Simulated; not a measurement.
# CHFO₂Sn: a spread of methods and bases

Aim: run CHFO₂Sn under a spread of inputs, and see what each costs and gives.

Computed with an electronic-structure code, Gaussian basis. Level: the settings change from run to run.

## Step 1: The relaxed structure

The geometry comes from an earlier relaxation with PBE0-D4 in a triple-zeta def2 set; it is a stationary point. Sn takes a core potential in def2 sets; no spin-orbit term is included.

6 atoms, charge 0, spin multiplicity 1.

Atoms are counted from 1 here; the program's logs count them from 0.

Bond lengths: O1–C2 1.148 Å, C2–O3 1.166 Å, Sn4–F5 1.967 Å, Sn4–H6 1.784 Å. Angles: O1–C2–O3 177.8°, F5–Sn4–H6 92.8°.

## Step 2: r2SCANh/STO-3G

This run has D4 dispersion.

in.yaml

```yaml
crystal:
  periodic: [false, false, false]
  atoms:
    - {symbol: O, position_ang: [1.756512, -1.534574, 0.213202]}
    - {symbol: C, position_ang: [0.956772, -0.884772, 0.719146]}
    - {symbol: O, position_ang: [0.150261, -0.248461, 1.271387]}
    - {symbol: Sn, position_ang: [-1.101180, 1.562155, -0.262265]}
    - {symbol: F, position_ang: [0.408339, 0.881617, -1.323549]}
    - {symbol: H, position_ang: [-2.128704, 0.160135, -0.664021]}
basis:
  gaussian: {orbitals: STO-3G}
hamiltonian: {xc: {name: r2SCANh}, dispersion: d4}
output: {forces: true}
```

The run is started by

```sh
$ dft run in.yaml --threads 2 --pin off --events-out ev --progress --plain --max-ram 4352MiB
```

Standard output, shortened:

```text
Functional definition: r2SCANh
  name "r2SCANh"
  cite "Bursch, Neugebauer, Ehlert & Grimme, J. Chem. Phys. 156, 134105 (2022) doi:10.1063/5.0086040"
  cite "Furness, Kaplan, Ning, Perdew & Sun, J. Phys. Chem. Lett. 11, 8208 (2020) doi:10.1021/acs.jpclett.0c02405"
  cite "Furness, Kaplan, Ning, Perdew & Sun, J. Phys. Chem. Lett. 11, 9248 (2020) doi:10.1021/acs.jpclett.0c03077"
  parent r2scan
[...]
664 factors; integrals over basis functions are off by at most 3.0e-5 eV
[...]
mean field -170081.82005138 eV, -6250.3916012900 hartree, gradient 6.2e-5 eV, S^2 0.000000; 0 other end points of the search recorded, 0 dependent functions left out
[...]
reference -170081.82005545 eV, -6250.3916014394 hartree; 41, 41 occupied and 7, 7 virtual orbitals, 664 factors
Total energy: -170081.85470985 eV, -6250.3928749650 hartree
Atom 0 at     1.756512    -1.534574     0.213202 Å, force     6.193168    -5.013400    -3.935436 eV/Å
Atom 1 at     0.956772    -0.884772     0.719146 Å, force    -0.989135     0.901716     0.386473 eV/Å
Atom 2 at     0.150261    -0.248461     1.271387 Å, force    -5.373742     4.398423     3.223137 eV/Å
Atom 3 at    -1.101180     1.562155    -0.262265 Å, force     0.541738    -1.656839    -0.827169 eV/Å
Atom 4 at     0.408339     0.881617    -1.323549 Å, force    -1.318036     0.361336     0.927568 eV/Å
Atom 5 at    -2.128704     0.160135    -0.664021 Å, force     0.946007     1.008764     0.225427 eV/Å
Dipole moment:     0.117961    -0.182932     0.126687 e Å
```

It took 2.1 s on 2 threads of Arm Neoverse V2, shared host.

Largest force 8.887 eV/Å, dipole 1.21 D.

## Step 3: MP2/x2c-TZVPPall

Options: unrestricted orbitals, atoms shaken by 0.08 Å.

in.yaml

```yaml
crystal:
  periodic: [false, false, false]
  atoms:
    - {symbol: O, position_ang: [1.809229, -1.565034, 0.293598]}
    - {symbol: C, position_ang: [0.833738, -0.816096, 0.691030]}
    - {symbol: O, position_ang: [0.120646, -0.147792, 1.274456]}
    - {symbol: Sn, position_ang: [-1.168201, 1.583940, -0.247137]}
    - {symbol: F, position_ang: [0.444304, 0.905061, -1.404701]}
    - {symbol: H, position_ang: [-2.264204, 0.181108, -0.657873]}
basis:
  gaussian: {orbitals: x2c-TZVPPall}
magnetization: {spin_polarized: true, initial_magnetization: 0}
hamiltonian: {xc: {name: HF}}
correlation: {method: mp2}
output: {forces: true}
```

Same command.

Standard output, shortened:

```text
Functional definition: HF
  name "HF"
  cite "Fock, Z. Phys. 61, 126 (1930) doi:10.1007/BF01340294"
  parent pbe
[...]
1475 factors; integrals over basis functions are off by at most 7.6e-4 eV
[...]
mean field -175836.16116782 eV, -6461.8597368865 hartree, gradient 2.6e-6 eV, S^2 0.000000; 2 other end points of the search recorded, 0 dependent functions left out
22 core orbitals not correlated: weight in the atoms' cores, before any rotation towards them, 1.000 or more for the frozen orbitals, at most 0.000 for the correlated occupied ones
reference -175836.16116782 eV, -6461.8597368865 hartree; 19, 19 occupied and 157, 157 virtual orbitals, 1475 factors
second order -32.65853720 eV of doubles, -0.00000000 eV of singles
[...]
Total energy: -175868.81970502 eV, -6463.0599159918 hartree
Relativity: scalar
Atom 0 at     1.809229    -1.565034     0.293598 Å, force    -6.981838     4.937906     2.170014 eV/Å
Atom 1 at     0.833738    -0.816096     0.691030 Å, force     9.977919    -7.168886    -3.568163 eV/Å
Atom 2 at     0.120646    -0.147792     1.274456 Å, force    -2.900469     2.125008     1.361135 eV/Å
Atom 3 at    -1.168201     1.583940    -0.247137 Å, force     0.846348    -0.848170    -1.190493 eV/Å
Atom 4 at     0.444304     0.905061    -1.404701 Å, force    -1.484233     0.466800     1.085800 eV/Å
Atom 5 at    -2.264204     0.181108    -0.657873 Å, force     0.542273     0.487343     0.141708 eV/Å
Dipole moment:    -0.508014     0.307082     0.510627 e Å
```

Run time: 35 s. Hardware: 2 threads of Arm Neoverse V2, shared host; peak memory 0.97 GiB.

Largest force 12.794 eV/Å, dipole 3.76 D, ⟨S²⟩ 0.000.

## Step 4: B97/ANO-RCC-VTZP

in.yaml

```yaml
crystal:
  periodic: [false, false, false]
  atoms:
    - {symbol: O, position_ang: [1.756512, -1.534574, 0.213202]}
    - {symbol: C, position_ang: [0.956772, -0.884772, 0.719146]}
    - {symbol: O, position_ang: [0.150261, -0.248461, 1.271387]}
    - {symbol: Sn, position_ang: [-1.101180, 1.562155, -0.262265]}
    - {symbol: F, position_ang: [0.408339, 0.881617, -1.323549]}
    - {symbol: H, position_ang: [-2.128704, 0.160135, -0.664021]}
basis:
  gaussian: {orbitals: ANO-RCC-VTZP}
hamiltonian: {xc: {name: B97}}
output: {forces: true}
```

The command is unchanged.

Standard output, shortened:

```text
Functional definition: B97
  name "B97"
  cite "Becke, J. Chem. Phys. 107, 8554 (1997) doi:10.1063/1.475007"
[...]
      + integral(e_c_pw_opposite_spin*poly(b97_u_opposite, cos0, cos1, cos2))
1671 factors; their error is unknown
[...]
mean field -175940.29548768 eV, -6465.6866025568 hartree, gradient 6.7e-5 eV, S^2 0.000000; 0 other end points of the search recorded, 0 dependent functions left out
[...]
reference -175940.29553800 eV, -6465.6866044061 hartree; 41, 41 occupied and 161, 161 virtual orbitals, 1671 factors
Total energy: -175940.29553800 eV, -6465.6866044061 hartree
Relativity: scalar
Atom 0 at     1.756512    -1.534574     0.213202 Å, force     0.325569    -0.266358    -0.201136 eV/Å
Atom 1 at     0.956772    -0.884772     0.719146 Å, force    -0.006457    -0.016450     0.055615 eV/Å
Atom 2 at     0.150261    -0.248461     1.271387 Å, force    -0.248902     0.175296     0.241212 eV/Å
Atom 3 at    -1.101180     1.562155    -0.262265 Å, force    -0.265004     0.252480     0.155424 eV/Å
Atom 4 at     0.408339     0.881617    -1.323549 Å, force     0.247612    -0.082576    -0.226401 eV/Å
Atom 5 at    -2.128704     0.160135    -0.664021 Å, force    -0.052817    -0.062392    -0.024713 eV/Å
Dipole moment:    -0.260103     0.136037     0.402967 e Å
```

It took 28 s on 2 threads of Arm Neoverse V2, shared host; peak memory 0.85 GiB.

Largest force 0.466 eV/Å, dipole 2.39 D.

## Step 5: PBE-QIDH/def2-TZVPD

This run has unrestricted orbitals, finite nuclei, relativity set to scalar.

Edit in.yaml of step 4 so:

```diff
@@ -10,4 +10,4 @@
 basis:
-  gaussian: {orbitals: ANO-RCC-VTZP}
-hamiltonian: {xc: {name: B97}}
-output: {forces: true}
+  gaussian: {orbitals: def2-TZVPD, nuclear_model: gaussian}
+magnetization: {spin_polarized: true, initial_magnetization: 0}
+hamiltonian: {xc: {name: PBE-QIDH}, pseudopotentials: {relativity: scalar}}
```

The command is unchanged.

Standard output, shortened:

```text
Functional definition: PBE-QIDH
  name "PBE-QIDH"
  cite "Brémond, Sancho-García, Pérez-Jiménez & Adamo, J. Chem. Phys. 141, 031101 (2014) doi:10.1063/1.4890314"
  cite "Perdew, Burke & Ernzerhof, Phys. Rev. Lett. 77, 3865 (1996) doi:10.1103/PhysRevLett.77.3865"
[...]
1582 factors; integrals over basis functions are off by at most 9.6e-4 eV
[...]
mean field -13679.39195091 eV, -502.7083819709 hartree, gradient 5.6e-6 eV, S^2 0.000000; 2 other end points of the search recorded, 0 dependent functions left out
8 core orbitals not correlated: weight in the atoms' cores, before any rotation towards them, 1.000 or more for the frozen orbitals, at most 0.000 for the correlated occupied ones
reference -13679.39196919 eV, -502.7083826427 hartree; 19, 19 occupied and 195, 195 virtual orbitals, 1582 factors
second order -35.77488525 eV of doubles, -0.00000000 eV of singles
Total energy: -13691.31693094 eV, -503.1466169040 hartree
Relativity: scalar
```

Run time: 21 s. Hardware: 2 threads of Arm Neoverse V2, shared host; peak memory 0.79 GiB.

⟨S²⟩ 0.000.

## Step 6: SPW92/def2-TZVPP

This run has charge +1, multiplicity 2, finite nuclei, high accuracy.

Edit in.yaml of step 5 so:

```diff
@@ -10,4 +10,6 @@
 basis:
-  gaussian: {orbitals: def2-TZVPD, nuclear_model: gaussian}
-magnetization: {spin_polarized: true, initial_magnetization: 0}
-hamiltonian: {xc: {name: PBE-QIDH}, pseudopotentials: {relativity: scalar}}
+  gaussian: {orbitals: def2-TZVPP, nuclear_model: gaussian}
+total_charge: 1
+magnetization: {spin_polarized: true, initial_magnetization: 1}
+hamiltonian: {xc: {name: SPW92}}
+accuracy: high
```

Launched as before.

Standard output:

```text
Functional definition: SPW92
  name "SPW92"
  cite "Dirac, Proc. Camb. Phil. Soc. 26, 376 (1930) doi:10.1017/S0305004100016108"
  cite "Slater, Phys. Rev. 81, 385 (1951) doi:10.1103/PhysRev.81.385"
  cite "Perdew & Wang, Phys. Rev. B 45, 13244 (1992) doi:10.1103/PhysRevB.45.13244"
  exchange = slater_x
  correlation = pw_c
3308 factors; integrals over basis functions are off by at most 1.0e-8 eV
mean field evaluation 1: about -13605.5342 eV, gradient 8.0e1 eV
mean field evaluation 2: about -13277.6533 eV, gradient 2.1e2 eV
mean field evaluation 4: about -13624.7279 eV, gradient 2.1e1 eV
mean field evaluation 8: about -13626.5409 eV, gradient 1.1e0 eV
mean field evaluation 16: about -13626.5420 eV, gradient 1.3e-3 eV
mean field evaluation 32: about -13619.7204 eV, gradient 2.1e1 eV
mean field -13626.54196712 eV, -500.7661808899 hartree, gradient 8.8e-9 eV, S^2 0.753429; 2 other end points of the search recorded, 0 dependent functions left out
reference -13626.54197082 eV, -500.7661810256 hartree; 27, 26 occupied and 161, 162 virtual orbitals, 3308 factors
Total energy: -13626.54197082 eV, -500.7661810256 hartree
```

It took 12 s on 2 threads of Arm Neoverse V2, shared host; peak memory 0.87 GiB.

⟨S²⟩ 0.753.

## Step 7: revPBE0/def2-SVPD

Options: atoms shaken by 0.03 Å, high accuracy, the search for lower states set to full.

in.yaml

```yaml
crystal:
  periodic: [false, false, false]
  atoms:
    - {symbol: O, position_ang: [1.768722, -1.582606, 0.243382]}
    - {symbol: C, position_ang: [0.947383, -0.871730, 0.745376]}
    - {symbol: O, position_ang: [0.153512, -0.226224, 1.285921]}
    - {symbol: Sn, position_ang: [-1.068261, 1.629499, -0.243527]}
    - {symbol: F, position_ang: [0.376427, 0.914043, -1.324162]}
    - {symbol: H, position_ang: [-2.073573, 0.125519, -0.688469]}
basis:
  gaussian: {orbitals: def2-SVPD}
hamiltonian: {xc: {name: revPBE0}}
accuracy: high
scf: {lower_state_search: full}
output: {forces: true}
```

Same command.

Standard output, shortened:

```text
Functional definition: revPBE0
  name "revPBE0"
  cite "Zhang & Yang, Phys. Rev. Lett. 80, 890 (1998) doi:10.1103/PhysRevLett.80.890"
  cite "Adamo & Barone, J. Chem. Phys. 110, 6158 (1999) doi:10.1063/1.478522"
  cite "Perdew, Burke & Ernzerhof, Phys. Rev. Lett. 77, 3865 (1996) doi:10.1103/PhysRevLett.77.3865"
[...]
2759 factors; integrals over basis functions are off by at most 3.1e-9 eV
[...]
mean field -13688.43381458 eV, -503.0406643320 hartree, gradient 9.3e-8 eV, S^2 0.000000; 0 other end points of the search recorded, 0 dependent functions left out
[...]
reference -13688.43381801 eV, -503.0406644582 hartree; 27, 27 occupied and 102, 102 virtual orbitals, 2759 factors
Total energy: -13688.43381801 eV, -503.0406644582 hartree
Atom 0 at     1.768722    -1.582606     0.243382 Å, force    -2.771387     2.472249     1.661175 eV/Å
Atom 1 at     0.947383    -0.871730     0.745376 Å, force     3.509257    -3.204928    -2.047211 eV/Å
Atom 2 at     0.153512    -0.226224     1.285921 Å, force    -0.625857     0.612983     0.474917 eV/Å
Atom 3 at    -1.068261     1.629499    -0.243527 Å, force    -1.444693    -0.130813     0.426107 eV/Å
Atom 4 at     0.376427     0.914043    -1.324162 Å, force     1.158795    -0.349167    -0.755167 eV/Å
Atom 5 at    -2.073573     0.125519    -0.688469 Å, force     0.173885     0.599677     0.240179 eV/Å
Dipole moment:    -0.263760     0.258844     0.428665 e Å
```

Wall time 12 s (2 threads of Arm Neoverse V2, shared host); peak memory 0.6 GiB.

Largest force 5.175 eV/Å, dipole 2.72 D.

## Step 8: PBE-QIDH/STO-3G

Options: unrestricted orbitals, relativity set to none.

in.yaml

```yaml
crystal:
  periodic: [false, false, false]
  atoms:
    - {symbol: O, position_ang: [1.756512, -1.534574, 0.213202]}
    - {symbol: C, position_ang: [0.956772, -0.884772, 0.719146]}
    - {symbol: O, position_ang: [0.150261, -0.248461, 1.271387]}
    - {symbol: Sn, position_ang: [-1.101180, 1.562155, -0.262265]}
    - {symbol: F, position_ang: [0.408339, 0.881617, -1.323549]}
    - {symbol: H, position_ang: [-2.128704, 0.160135, -0.664021]}
basis:
  gaussian: {orbitals: STO-3G}
magnetization: {spin_polarized: true, initial_magnetization: 0}
hamiltonian: {xc: {name: PBE-QIDH}, pseudopotentials: {relativity: none}}
```

Same command.

Standard output, shortened:

```text
Functional definition: PBE-QIDH
  name "PBE-QIDH"
  cite "Brémond, Sancho-García, Pérez-Jiménez & Adamo, J. Chem. Phys. 141, 031101 (2014) doi:10.1063/1.4890314"
  cite "Perdew, Burke & Ernzerhof, Phys. Rev. Lett. 77, 3865 (1996) doi:10.1103/PhysRevLett.77.3865"
[...]
664 factors; integrals over basis functions are off by at most 3.0e-5 eV
[...]
mean field -170045.85013241 eV, -6249.0697311492 hartree, gradient 1.9e-6 eV, S^2 0.000000; 2 other end points of the search recorded, 0 dependent functions left out
22 core orbitals not correlated: weight in the atoms' cores, before any rotation towards them, 1.000 or more for the frozen orbitals, at most 0.000 for the correlated occupied ones
reference -170045.85013724 eV, -6249.0697313266 hartree; 19, 19 occupied and 7, 7 virtual orbitals, 664 factors
second order -8.48969167 eV of doubles, -0.00000000 eV of singles
Total energy: -170048.68003447 eV, -6249.1737281315 hartree
```

Wall time 2.4 s (2 threads of Arm Neoverse V2, shared host).

⟨S²⟩ 0.000.

## Step 9: revPBE0/ANO-RCC-VTZP

Set apart from the defaults: charge +1, multiplicity 2, D4 dispersion.

Edit in.yaml of step 8 so:

```diff
@@ -10,4 +10,5 @@
 basis:
-  gaussian: {orbitals: STO-3G}
-magnetization: {spin_polarized: true, initial_magnetization: 0}
-hamiltonian: {xc: {name: PBE-QIDH}, pseudopotentials: {relativity: none}}
+  gaussian: {orbitals: ANO-RCC-VTZP}
+total_charge: 1
+magnetization: {spin_polarized: true, initial_magnetization: 1}
+hamiltonian: {xc: {name: revPBE0}, dispersion: d4}
```

Same command.

Standard output, shortened:

```text
Functional definition: revPBE0
  name "revPBE0"
  cite "Zhang & Yang, Phys. Rev. Lett. 80, 890 (1998) doi:10.1103/PhysRevLett.80.890"
  cite "Adamo & Barone, J. Chem. Phys. 110, 6158 (1999) doi:10.1063/1.478522"
  cite "Perdew, Burke & Ernzerhof, Phys. Rev. Lett. 77, 3865 (1996) doi:10.1103/PhysRevLett.77.3865"
[...]
1707 factors; their error is unknown
[...]
mean field -175929.14269542 eV, -6465.2767450008 hartree, gradient 4.3e-5 eV, S^2 0.762730; 0 other end points of the search recorded, 0 dependent functions left out
reference -175929.14279725 eV, -6465.2767487428 hartree; 41, 40 occupied and 161, 162 virtual orbitals, 1707 factors
Total energy: -175929.42207868 eV, -6465.2870121462 hartree
Relativity: scalar
```

Wall time 20 s (2 threads of Arm Neoverse V2, shared host); peak memory 1 GiB.

⟨S²⟩ 0.763.

## Step 10: The runs in one table

```csv
level,charge,multiplicity,geometry,functions,energy (eV),time
r2SCANh/STO-3G,0,1,relaxed,48,-170081.855,2.1 s
MP2/x2c-TZVPPall,0,1,shaken,198,-175868.820,35 s
B97/ANO-RCC-VTZP,0,1,relaxed,202,-175940.296,28 s
PBE-QIDH/def2-TZVPD,0,1,relaxed,222,-13691.317,21 s
SPW92/def2-TZVPP,1,2,relaxed,188,-13626.542,12 s
revPBE0/def2-SVPD,0,1,shaken,129,-13688.434,12 s
PBE-QIDH/STO-3G,0,1,relaxed,48,-170048.680,2.4 s
revPBE0/ANO-RCC-VTZP,1,2,relaxed,202,-175929.422,20 s
```

## Step 11: Summary of results

| quantity | value |
| --- | --- |
| runs | 8 |
| quickest | r2SCANh/STO-3G, 2.1 s |
| slowest | MP2/x2c-TZVPPall, 35 s |
| spread of total energies, same state and geometry | 162249.0 eV |
| dipole, same state and geometry | 1.21 to 2.39 D |

MP2/x2c-TZVPPall took 16 times as long as r2SCANh/STO-3G. The jobs differ in tasks and options as well as level. Total energies at one charge and spin differ by 162249 eV between levels, so only differences within one level mean anything. At the PBE0-D4/def2-TZVP geometry and in the same state, runs without warnings or point charges leave forces up to 8.89 eV/Å (r2SCANh/STO-3G), against 12.8 eV/Å where the atoms were moved.
